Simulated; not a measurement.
# Ga2SiH (doublet): inputs that go wrong at a displaced geometry (v2)

3 inputs are run for Ga2SiH (doublet) as typed; the log has to tell whether the result can be used and what must change.

Method: the settings change from run to run; program: unnamed code, Gaussian basis.

27 further runs of the same task are left out: 2 for a known fault of the program, 13 that didn't finish, 12 set aside as unsound or not needed. Runs told in other sessions of the task aren't counted.

### 1 What is computed

The geometry is a PBE0/def2-TZVP stationary point (not a proven minimum) with its atoms shifted at random (size 0.100 Å). No spin-orbit coupling is included. The filled d shell of Ga may be among the frozen orbitals whatever the setting's name suggests.

4 atoms, charge 0, spin multiplicity 2.

Atoms are counted from 1 here; the program's logs count them from 0.

Bond lengths: Ga1–Si2 2.528 Å, Si2–Ga3 2.546 Å, Si2–H4 1.447 Å. Angles: Ga1–Si2–Ga3 165.3°, Ga1–Si2–H4 95.7°, Ga3–Si2–H4 97.2°.

### 2 Attempt 1

Input file in.yaml:

```yaml
crystal:
  periodic: [false, false, false]
  atoms:
    - {symbol: Ga, position_ang: [0.064567, -0.497785, 2.508012]}
    - {symbol: Si, position_ang: [-0.100319, -0.209256, 0.002403]}
    - {symbol: Ga, position_ang: [-0.023687, -0.521834, -2.522940]}
    - {symbol: H, position_ang: [0.059439, 1.228875, 0.012525]}
basis:
  gaussian: {orbitals: 6-31G}
magnetization: {spin_polarized: false, initial_magnetization: 1}
correlation: {method: fic_mrcisd_q, electrons: outside_noble_gas, active_space: {window: {electrons: 3, orbitals: 3}, states: [{multiplicity: 2, weights: [1, 1]}], root: 2}}
```

On the command line:

```sh
$ dft run in.yaml --threads 1 --pin off --events-out ev --progress --plain --max-ram 2393MiB
```

The program printed:

```text
Error: the active space averages no state 2, counted from zero
```

It took 0.03 s on 1 thread of Intel Xeon at 2.60GHz, shared host.

**Diagnosis.** The run was refused. The root asked for lies beyond the states averaged. To mend it, average more states or name a lower root.

### 3 Attempt 2

Input file in.yaml:

```yaml
crystal:
  periodic: [false, false, false]
  atoms:
    - {symbol: Ga, position_ang: [0.064567, -0.497785, 2.508012]}
    - {symbol: Si, position_ang: [-0.100319, -0.209256, 0.002403]}
    - {symbol: Ga, position_ang: [-0.023687, -0.521834, -2.522940]}
    - {symbol: H, position_ang: [0.059439, 1.228875, 0.012525]}
basis:
  gaussian: {orbitals: STO-3G}
magnetization: {spin_polarized: false, initial_magnetization: 1}
correlation: {method: fic_mrcisd_q_relaxed, electrons: valence, active_space: {window: {electrons: 7, orbitals: 5}, states: [{multiplicity: 2, weights: [0.5, 0.5]}], root: 1}}
scf: {lower_state_search: light}
nroots: 3
```

Same command.

The program printed:

```text
Error: YAML parse error: error: line 13 column 1: unknown field `nroots`, expected one of crystal, accuracy, basis, kpoints, hamiltonian, magnetization, projection, total_charge, correlation, batch, efield, external_charges, scf, relax, neb, saddle, md, ramp, phonons, dielectric, real_time, elastic, magnetic_configurations, gw, evaluate, workflow, output, checkpoint, execution
  --> <input>:13:1
   |
11 | correlation: {method: fic_mrcisd_q_relaxed, electrons: valence, a…
12 | scf: {lower_state_search: light}
13 | nroots: 3
   | ^ unknown field `nroots`, expected one of crystal, accuracy, basis, kpoints, hamiltonian, magnetization, projection, total_charge, correlation, batch, efield, external_charges, scf, relax, neb, saddle, md, ramp, phonons, dielectric, real_time, elastic, magnetic_configurations, gw, evaluate, workflow, output, checkpoint, execution
```

Wall time 0.03 s (1 thread of Intel Xeon at 2.60GHz, shared host).

**Diagnosis.** The run was refused. The input holds a key that the program doesn't read here. Fix: remove it or spell it as the reference does.

### 4 Attempt 3

Input file in.yaml:

```yaml
crystal:
  periodic: [false, false, false]
  atoms:
    - {symbol: Ga, position_ang: [0.034169, -0.263428, 1.327240]}
    - {symbol: Si, position_ang: [-0.053089, -0.110738, 0.001272]}
    - {symbol: Ga, position_ang: [-0.012535, -0.276155, -1.335140]}
    - {symbol: H, position_ang: [0.031455, 0.650321, 0.006628]}
basis:
  gaussian: {orbitals: 6-31G}
magnetization: {spin_polarized: false, initial_magnetization: 1}
correlation: {method: sc_nevpt2, electrons: outside_noble_gas, active_space: {window: {electrons: 5, orbitals: 4}}}
output: {forces: true}
```

Same command.

The program printed (excerpt; [...] marks lines left out):

```text
Functional definition: HF
  name "HF"
  cite "Fock, Z. Phys. 61, 126 (1930) doi:10.1007/BF01340294"
  parent pbe
[...]
682 factors; integrals over basis functions are off by at most 1.7e-4 eV
[...]
mean field -112463.30045104 eV, -4132.9500612128 hartree, gradient 6.3e-6 eV, S^2 0.750000; 10 other end points of the search recorded, 0 dependent functions left out
reference -112463.30045104 eV, -4132.9500612128 hartree; 39, 38 occupied and 34, 35 virtual orbitals, 682 factors
state -112463.89597850 eV, -4132.9719464432 hartree
state -112463.89597850 eV, -4132.9719464432 hartree; corrected -112466.80191174 eV, -4133.0787375200 hartree
[...]
Total energy: -112466.80191174 eV, -4133.0787375200 hartree
Atom 0 at     0.034169    -0.263428     1.327240 Å, force     5.372403   -11.003774    80.777327 eV/Å
Atom 1 at    -0.053089    -0.110738     0.001272 Å, force   -17.051247   -63.361883    -3.442261 eV/Å
Atom 2 at    -0.012535    -0.276155    -1.335140 Å, force     2.412624   -11.496505   -78.171189 eV/Å
Atom 3 at     0.031455     0.650321     0.006628 Å, force     9.266219    85.862162     0.836123 eV/Å
Dipole moment:    -0.069267     0.176731     0.041101 e Å
```

Run time: 18 s. Hardware: 1 thread of Intel Xeon at 2.60GHz, shared host.

**Diagnosis.** The run converged, which proves nothing about the input. The coordinates are scaled by the bohr-ångström factor. The shortest distance is 0.77 Å, against 1.45 Å in the geometry of step 1. Its energy belongs to another geometry. To mend it, restore the coordinates in ångström.

### 5 Summary

| attempt | level | ended | cause | time |
| --- | --- | --- | --- | --- |
| 1 | MRCISD+Q(3,3)/6-31G | refused | the root asked for lies beyond the states averaged | 0.03 s |
| 2 | MRCISD+Q(relaxed)(7,5)/STO-3G | refused | the input holds a key that the program doesn't read here | 0.03 s |
| 3 | NEVPT2(5,4)/6-31G | converged | the coordinates are scaled by the bohr-ångström factor | 18 s |

2 refused, 1 converged. The input that converges on a wrong geometry or spin is the dangerous one: no error points at it, so geometry and ⟨S²⟩ have to be checked.
